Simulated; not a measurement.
# CaC2: turned molecular ions, part 3 of 4

This session takes CaC2 and sets out to relax the crystal and turn its molecular ions at random and compare the relaxed cells.

DFT PBE+D3(BJ), scalar-relativistic, plane waves, PAW. Earlier steps stand in the parts before.

### Step 7. The log goes on: one molecular ion turned at random, relaxed

The log, continued:

```text
SCF iter   5: F=-2319.264840 eV  HF=-2319.264840 eV  |F-HF|=1.78e-9  |Δ(HF+E_count)|=   2.48e-8  Δρ=2.68e-6  dr2=9.43e-10  ethr=7.96e-11  ⟨swp⟩=2.4  Hψ=5506  notcnv=0
SCF iter   6: F=-2319.264840 eV  HF=-2319.264840 eV  |F-HF|=2.27e-12  |Δ(HF+E_count)|=   1.96e-9  Δρ=2.82e-7  dr2=2.00e-11  ethr=5.24e-12  ⟨swp⟩=2.9  Hψ=12568  notcnv=0
SCF 7 converged in 6 iterations: F = -2319.264840 eV  dr2 = 2.00e-11
relax step   7: F+E_penalty+E_count = -2319.26483979 eV  Δ(F+E_penalty+E_count) = -3.273e-2 eV  max|allowed force component| = 5.906e-2 eV/Å  Δτ_max = 0.0000 Å  P = +0.413 GPa  Ω = 46.609 Å³  stress off target by 1.42e0 GPa  SCF on the basis re-selected at this cell (its energy is not comparable with the rows above)  (6 SCF iters)
basis re-selected at this cell: Δ(F+E_penalty+E_count) = -3.273e-2 eV, ΔP = +0.639 GPa vs the last step (what re-selecting the basis moved, of the pressure what is left beyond the Pulay correction that the steps carried, after the strain that the cell walked since its last selection, with what the two solves' SCF thresholds leave and, on support functions, any second-order correction that the steps lacked; it is no measure of the basis error at this ecutwfc). The dense FFT grid was sized anew with the basis: this SCF ran on 30×30×27 points, the steps before it on 30×30×30, so part of this shift can come from that change (see relax.cell in the input reference). This SCF's stress stands 1.42e0 GPa from its target on what of the cell is left free (relax.cell.stress_tol is 4.00e-1 GPa) and its largest allowed force component is 5.91e-2 eV/Å (relax.f_tol is 5.20e-2 eV/Å): not within both, so this SCF does not close the relaxation
Crystal: 3 atoms, lattice volume = 46.667 Å³
iter 1 solved again at ethr=6.00e-6 eV; its pass at ethr=3.10e-3 eV (dr2=1.08e-3 eV) is discarded
SCF iter   1: F=—  HF=-2319.267054 eV  |F-HF|=—  |Δ(HF+E_count)|=         —  Δρ=1.87e-3  dr2=1.08e-3  ethr=6.00e-6  ⟨swp⟩=2.0  Hψ=25828  notcnv=0
preconditioner: auto → none  [insulator: Δε(μ)=1.303 eV  Ē_g=15.491 eV  σ=0.100 eV  W_gap=1.00  n_scr=14 (ndim 8)  ℏωp=21.7 eV  f_vac=0.000  D(μ)=0.00/eV (n_scr^D=0)  ε∞_Penn≈3.0]
SCF iter   2: F=—  HF=-2319.266761 eV  |F-HF|=—  |Δ(HF+E_count)|=   2.93e-4  Δρ=7.08e-4  dr2=9.70e-5  ethr=6.00e-6  ⟨swp⟩=2.2  Hψ=4334  notcnv=0
SCF iter   3: F=—  HF=-2319.266756 eV  |F-HF|=—  |Δ(HF+E_count)|=   5.07e-6  Δρ=1.84e-4  dr2=5.50e-6  ethr=5.39e-7  ⟨swp⟩=2.2  Hψ=4680  notcnv=0
SCF iter   4: F=—  HF=-2319.266757 eV  |F-HF|=—  |Δ(HF+E_count)|=   1.17e-6  Δρ=3.54e-5  dr2=3.79e-7  ethr=3.06e-8  ⟨swp⟩=2.1  Hψ=4530  notcnv=0
iter 5 did not close the SCF: its close was put off for the readings that it lacked (scf_convergence_deferred on its scf_iter line)
SCF iter   5: F=-2319.266757 eV  HF=-2319.266757 eV  |F-HF|=2.46e-9  |Δ(HF+E_count)|=   7.35e-9  Δρ=7.44e-6  dr2=1.06e-8  ethr=2.10e-9  ⟨swp⟩=2.3  Hψ=4963  notcnv=0
SCF iter   6: F=-2319.266757 eV  HF=-2319.266757 eV  |F-HF|=9.87e-11  |Δ(HF+E_count)|=   4.29e-9  Δρ=8.02e-7  dr2=2.03e-10  ethr=5.87e-11  ⟨swp⟩=2.1  Hψ=11322  notcnv=0
SCF 8 converged in 6 iterations: F = -2319.266757 eV  dr2 = 2.03e-10
relax step   8: F+E_penalty+E_count = -2319.26675696 eV  Δ(F+E_penalty+E_count) = -1.917e-3 eV  max|allowed force component| = 4.428e-3 eV/Å  Δτ_max = 0.0059 Å  P = +0.190 GPa  Ω = 46.667 Å³  energy of the carried Pulay correction = -7.016e-5 eV  (6 SCF iters, dr2 threshold 3.00e-7 eV, accepted)
Basis set: ecut = 420 eV, 913 PW (Γ), exchange–correlation on 60×54×54 points (8 copies of the dense FFT grid, shifted against one another)
iter 1 solved again at ethr=1.01e-6 eV; its pass at ethr=3.10e-3 eV (dr2=1.82e-4 eV) is discarded
SCF iter   1: F=—  HF=-2319.266836 eV  |F-HF|=—  |Δ(HF+E_count)|=         —  Δρ=3.21e-5  dr2=3.95e-8  ethr=1.01e-6  ⟨swp⟩=3.1  Hψ=29928  notcnv=0
eigensolver tolerance schedule: the retry pair's looser diagonalisation over-reported the residual by 4606.90 of it (diagonalisation noise at an unbounded share of the residual, at the tolerance the schedule requests for it); recorded, not acted on — ethr = c·dr2/N_el stays at c = 1.0e-1
preconditioner: auto → none  [insulator: Δε(μ)=1.301 eV  Ē_g=15.490 eV  σ=0.100 eV  W_gap=1.00  n_scr=14 (ndim 8)  ℏωp=21.7 eV  f_vac=0.000  D(μ)=0.00/eV (n_scr^D=0)  ε∞_Penn≈3.0]
SCF iter   2: F=—  HF=-2319.266844 eV  |F-HF|=—  |Δ(HF+E_count)|=   8.13e-6  Δρ=1.64e-5  dr2=1.09e-8  ethr=2.19e-10  ⟨swp⟩=3.0  Hψ=6550  notcnv=0
SCF iter   3: F=—  HF=-2319.266844 eV  |F-HF|=—  |Δ(HF+E_count)|=   1.79e-7  Δρ=2.04e-6  dr2=2.01e-9  ethr=6.03e-11  ⟨swp⟩=2.0  Hψ=4680  notcnv=0
iter 4 did not close the SCF: its close was put off for the readings that it lacked (scf_convergence_deferred on its scf_iter line)
SCF iter   4: F=-2319.266844 eV  HF=-2319.266844 eV  |F-HF|=2.05e-11  |Δ(HF+E_count)|=  2.03e-10  Δρ=4.99e-7  dr2=7.52e-11  ethr=1.11e-11  ⟨swp⟩=2.0  Hψ=4420  notcnv=0
iter 5 did not close the SCF: its close was put off for the readings that it lacked (scf_convergence_deferred on its scf_iter line)
SCF iter   5: F=-2319.266844 eV  HF=-2319.266844 eV  |F-HF|=4.55e-13  |Δ(HF+E_count)|=  3.18e-12  Δρ=2.33e-7  dr2=1.39e-11  ethr=1.00e-12  ⟨swp⟩=1.0  Hψ=3395  notcnv=0
SCF iter   6: F=-2319.266844 eV  HF=-2319.266844 eV  |F-HF|=4.55e-13  |Δ(HF+E_count)|=  3.64e-12  Δρ=2.18e-8  dr2=8.75e-14  ethr=1.00e-12  ⟨swp⟩=2.1  Hψ=9435  notcnv=0
SCF 9 converged in 6 iterations: F = -2319.266844 eV  dr2 = 8.75e-14
relax step   9: F+E_penalty+E_count = -2319.26684445 eV  Δ(F+E_penalty+E_count) = -8.750e-5 eV  max|allowed force component| = 4.873e-3 eV/Å  Δτ_max = 0.0000 Å  P = +0.193 GPa  Ω = 46.667 Å³  stress off target by 4.10e-1 GPa  SCF on the basis re-selected at this cell (its energy is not comparable with the rows above)  (6 SCF iters)
basis re-selected at this cell: Δ(F+E_penalty+E_count) = -8.750e-5 eV, ΔP = +0.004 GPa vs the last step (what re-selecting the basis moved, of the pressure what is left beyond the Pulay correction that the steps carried, after the strain that the cell walked since its last selection, with what the two solves' SCF thresholds leave and, on support functions, any second-order correction that the steps lacked; it is no measure of the basis error at this ecutwfc). The dense FFT grid was sized anew with the basis: this SCF ran on 30×27×27 points, the steps before it on 30×30×27, so part of this shift can come from that change (see relax.cell in the input reference). This SCF's stress stands 4.10e-1 GPa from its target on what of the cell is left free (relax.cell.stress_tol is 4.00e-1 GPa) and its largest allowed force component is 4.87e-3 eV/Å (relax.f_tol is 5.20e-2 eV/Å): not within both, so this SCF does not close the relaxation
Crystal: 3 atoms, lattice volume = 46.784 Å³
iter 1 solved again at ethr=1.46e-5 eV; its pass at ethr=3.10e-3 eV (dr2=2.62e-3 eV) is discarded
SCF iter   1: F=—  HF=-2319.267777 eV  |F-HF|=—  |Δ(HF+E_count)|=         —  Δρ=3.19e-3  dr2=2.69e-3  ethr=1.46e-5  ⟨swp⟩=2.1  Hψ=26091  notcnv=0
preconditioner: auto → none  [insulator: Δε(μ)=1.340 eV  Ē_g=15.477 eV  σ=0.100 eV  W_gap=1.00  n_scr=14 (ndim 8)  ℏωp=21.7 eV  f_vac=0.000  D(μ)=0.00/eV (n_scr^D=0)  ε∞_Penn≈3.0]
SCF iter   2: F=—  HF=-2319.267080 eV  |F-HF|=—  |Δ(HF+E_count)|=   6.97e-4  Δρ=1.18e-3  dr2=2.17e-4  ethr=1.46e-5  ⟨swp⟩=2.3  Hψ=4444  notcnv=0
SCF iter   3: F=—  HF=-2319.267086 eV  |F-HF|=—  |Δ(HF+E_count)|=   5.81e-6  Δρ=2.96e-4  dr2=1.11e-5  ethr=1.21e-6  ⟨swp⟩=1.8  Hψ=4009  notcnv=0
SCF iter   4: F=—  HF=-2319.267089 eV  |F-HF|=—  |Δ(HF+E_count)|=   3.38e-6  Δρ=3.25e-5  dr2=6.04e-7  ethr=6.19e-8  ⟨swp⟩=2.4  Hψ=4571  notcnv=0
iter 5 did not close the SCF: its close was put off for the readings that it lacked (scf_convergence_deferred on its scf_iter line)
SCF iter   5: F=-2319.267089 eV  HF=-2319.267089 eV  |F-HF|=4.56e-9  |Δ(HF+E_count)|=   1.66e-7  Δρ=8.09e-6  dr2=1.48e-8  ethr=3.36e-9  ⟨swp⟩=2.4  Hψ=4944  notcnv=0
SCF iter   6: F=-2319.267089 eV  HF=-2319.267089 eV  |F-HF|=3.32e-11  |Δ(HF+E_count)|=   6.42e-9  Δρ=1.94e-6  dr2=6.37e-10  ethr=8.19e-11  ⟨swp⟩=2.1  Hψ=11357  notcnv=0
SCF 10 converged in 6 iterations: F = -2319.267089 eV  dr2 = 6.37e-10
relax step  10: F+E_penalty+E_count = -2319.26708880 eV  Δ(F+E_penalty+E_count) = -2.443e-4 eV  max|allowed force component| = 2.041e-2 eV/Å  Δτ_max = 0.0125 Å  P = -0.010 GPa  Ω = 46.784 Å³  energy of the carried Pulay correction = -1.640e-4 eV  (6 SCF iters, dr2 threshold 3.00e-7 eV, accepted)
iter 1 solved again at ethr=1.09e-6 eV; its pass at ethr=3.10e-3 eV (dr2=1.96e-4 eV) is discarded
SCF iter   1: F=—  HF=-2319.267305 eV  |F-HF|=—  |Δ(HF+E_count)|=         —  Δρ=3.75e-5  dr2=6.26e-8  ethr=1.09e-6  ⟨swp⟩=3.1  Hψ=29984  notcnv=0
eigensolver tolerance schedule: the retry pair's looser diagonalisation over-reported the residual by 3126.42 of it (diagonalisation noise at an unbounded share of the residual, at the tolerance the schedule requests for it); recorded, not acted on — ethr = c·dr2/N_el stays at c = 1.0e-1
preconditioner: auto → none  [insulator: Δε(μ)=1.342 eV  Ē_g=15.479 eV  σ=0.100 eV  W_gap=1.00  n_scr=14 (ndim 8)  ℏωp=21.7 eV  f_vac=0.000  D(μ)=0.00/eV (n_scr^D=0)  ε∞_Penn≈3.0]
SCF iter   2: F=—  HF=-2319.267313 eV  |F-HF|=—  |Δ(HF+E_count)|=   7.81e-6  Δρ=1.91e-5  dr2=1.62e-8  ethr=3.48e-10  ⟨swp⟩=3.0  Hψ=6611  notcnv=0
SCF iter   3: F=—  HF=-2319.267313 eV  |F-HF|=—  |Δ(HF+E_count)|=   1.82e-7  Δρ=3.26e-6  dr2=3.09e-9  ethr=8.99e-11  ⟨swp⟩=2.0  Hψ=4680  notcnv=0
iter 4 did not close the SCF: its close was put off for the readings that it lacked (scf_convergence_deferred on its scf_iter line)
SCF iter   4: F=-2319.267313 eV  HF=-2319.267313 eV  |F-HF|=2.64e-11  |Δ(HF+E_count)|=   2.39e-9  Δρ=4.69e-7  dr2=7.95e-11  ethr=1.72e-11  ⟨swp⟩=2.0  Hψ=4486  notcnv=0
iter 5 did not close the SCF: its close was put off for the readings that it lacked (scf_convergence_deferred on its scf_iter line)
SCF iter   5: F=-2319.267313 eV  HF=-2319.267313 eV  |F-HF|=9.09e-13  |Δ(HF+E_count)|=  7.28e-12  Δρ=1.95e-7  dr2=1.07e-11  ethr=1.00e-12  ⟨swp⟩=2.0  Hψ=4122  notcnv=0
SCF iter   6: F=-2319.267313 eV  HF=-2319.267313 eV  |F-HF|=0.00e0  |Δ(HF+E_count)|=  4.55e-12  Δρ=2.50e-8  dr2=2.23e-13  ethr=1.00e-12  ⟨swp⟩=2.1  Hψ=9199  notcnv=0
SCF 11 converged in 6 iterations: F = -2319.267313 eV  dr2 = 2.23e-13
relax step  11: F+E_penalty+E_count = -2319.26731344 eV  Δ(F+E_penalty+E_count) = -2.246e-4 eV  max|allowed force component| = 2.066e-2 eV/Å  Δτ_max = 0.0000 Å  P = -0.007 GPa  Ω = 46.784 Å³  stress off target by 7.97e-2 GPa  SCF on the basis re-selected at this cell (its energy is not comparable with the rows above)  (6 SCF iters)
basis re-selected at this cell: Δ(F+E_penalty+E_count) = -2.246e-4 eV, ΔP = +0.003 GPa vs the last step (what re-selecting the basis moved, of the pressure what is left beyond the Pulay correction that the steps carried, after the strain that the cell walked since its last selection, with what the two solves' SCF thresholds leave and, on support functions, any second-order correction that the steps lacked; it is no measure of the basis error at this ecutwfc). This SCF's stress stands 7.97e-2 GPa from its target on what of the cell is left free (relax.cell.stress_tol is 4.00e-1 GPa) and its largest allowed force component is 2.07e-2 eV/Å (relax.f_tol is 5.20e-2 eV/Å): within both
SCF converged after 6 iterations
Free energy (F): -2319.267313 eV
Harris-Foulkes:  -2319.267313 eV  (|F-HF|=0.00e0)
Internal energy: -2319.267313 eV  (E = F + TS)
E sigma→0 (E₀):  -2319.267313 eV
Fermi energy:    5.738821 eV
--- Per-component energies (eV) ---
  E_band       = -146.951154
  E_kinetic    = 451.854155
  E_local      = -946.142090  (includes V_loc(G=0)·N_el)
  E_nonlocal   = 119.769935
  E_hartree    = 296.646882
  E_xc         = -232.509521
  E_vxc        = -288.879360  (∫ρ·V_xc dr)
  E_paw        = -1056.050949  (= ΣΔE_a)
  E_vpaw       = -76.847572  (= ΣTr[D̂ρ^β])
  E_aug_tail   = 0.000007  (compensation charges beyond the density's cutoff)
  E_ewald      = -952.269053
  E_disp       = -0.566680  (pairwise vdW)
  E_smearing   = -0.000000  (= −TS)
  E_closure    = -0.000000  (closes the sum)
  Σ components = -2319.267313   (vs F -2319.267313, Δ=0.00e0)
--- Forces (eV/Å), atoms counted from 1 ---
  atom   1  Ca     0.00000000     0.00000000     0.00000000
  atom   2  C     -0.02057403     0.02065610     0.00473580
  atom   3  C      0.02057403    -0.02065610    -0.00473580
  max |Σ_I F_I| component: 0.00e0 eV/Å
--- Stress (GPa, compression-positive) ---
       -0.033511       0.016880      -0.039109
        0.016881      -0.030421       0.047962
       -0.039109       0.047961       0.043426
  P = ⅓ Tr σ = -0.0068 GPa (-0.068 kbar)
--- Band table (eV; the first three rows and the last of 260) ---
  k-point 0: bands = ["-33.7337", "-14.7499", "-14.7494", "-14.6255", "-7.7244", "2.4552", "2.8146", "4.2341", "4.2864", "8.1348", "8.3395", "9.7879", "10.4930"]
  k-point 1: bands = ["-33.7310", "-14.7786", "-14.7621", "-14.6307", "-7.6208", "2.3710", "2.6179", "3.9689", "4.1473", "7.9796", "8.7771", "10.2821", "10.8198"]
  k-point 2: bands = ["-33.7246", "-14.8335", "-14.7924", "-14.6433", "-7.4416", "2.1655", "2.2695", "3.8719", "3.9016", "7.2670", "10.3391", "11.1992", "11.3948"]
  k-point 259: bands = ["-33.7150", "-14.8807", "-14.8319", "-14.6663", "-7.3747", "2.0224", "2.4786", "3.6283", "4.0077", "6.4060", "10.9858", "11.7188", "12.4203"]
--- Relaxed structure (8 steps of the walk, 8 accepted, 3 SCFs on fresh bases) ---
  F+E_penalty+E_count = -2319.26731344 eV   max|allowed force component| = 2.066e-2 eV/Å   (the final SCF, on the basis selected at the relaxed cell)
  cell:  # Å, volume = 46.7842 Å³
    - [-2.3373085346604525, 2.343541441683133, 2.8386196453516384]
    - [2.1470459145713865, -2.1533216472193653, 2.608777165390264]
    - [2.007947105401121, 1.8239602179600334, -2.7237113404601274]
  atoms:
    - { symbol: Ca, position: [0.0, 0.0, 0.0] }
    - { symbol: C, position: [0.39203619528570904, 0.5880673447667721, -0.0006277672054170228] }
    - { symbol: C, position: [0.6079638047142909, 0.4119326552332277, 0.0006277672054171879] }
```

Run time: 45 s. Hardware: 2 threads of Arm Neoverse V2, shared host; peak memory 0.44 GiB.

The steps of the relaxation:

| step | energy from step 1 (eV/cell) | largest force component (eV/Å) | pressure (GPa) | volume (Å³) |
| --- | --- | --- | --- | --- |
| 1 | 0.0000 | 2.6264 | 18.42 | 46.81 |
| 2 | -0.8621 | 0.4249 | 9.57 | 48.68 |
| 3 | -1.2969 | 0.3166 | 3.32 | 48.69 |
| 4 | -1.5032 | 0.0565 | 1.26 | 47.61 |
| 5 | -1.5765 | 0.2151 | 0.16 | 46.24 |
| 6 | -1.5791 | 0.0446 | -0.23 | 46.61 |
| 7 | -1.6118 | 0.0591 | 0.41 | 46.61 |
| 8 | -1.6138 | 0.0044 | 0.19 | 46.67 |
| 9 | -1.6138 | 0.0049 | 0.19 | 46.67 |
| 10 | -1.6141 | 0.0204 | -0.01 | 46.78 |
| 11 | -1.6143 | 0.0207 | -0.01 | 46.78 |

Step 1 is the start. Steps 7, 9, 11 repeat the geometry before on a plane-wave basis chosen anew for that cell, so the energy can jump there without any move; the table keeps such jumps.

| input's cell | before | after | change |
| --- | --- | --- | --- |
| a (Å) | 4.179 | 4.360 | +4.3 % |
| b (Å) | 4.179 | 4.007 | -4.1 % |
| c (Å) | 4.179 | 3.844 | -8.0 % |
| α (°) | 125.32 | 115.88 | -9.44° |
| β (°) | 125.32 | 119.09 | -6.22° |
| γ (°) | 81.01 | 98.76 | +17.74° |
| volume (Å³/atom) | 15.60 | 15.59 | -0.1 % |

The largest move, 0.12 Å, apart from the change of the cell, is shared by several atoms, C2 among them.

(Continued in part 4 of 4.)
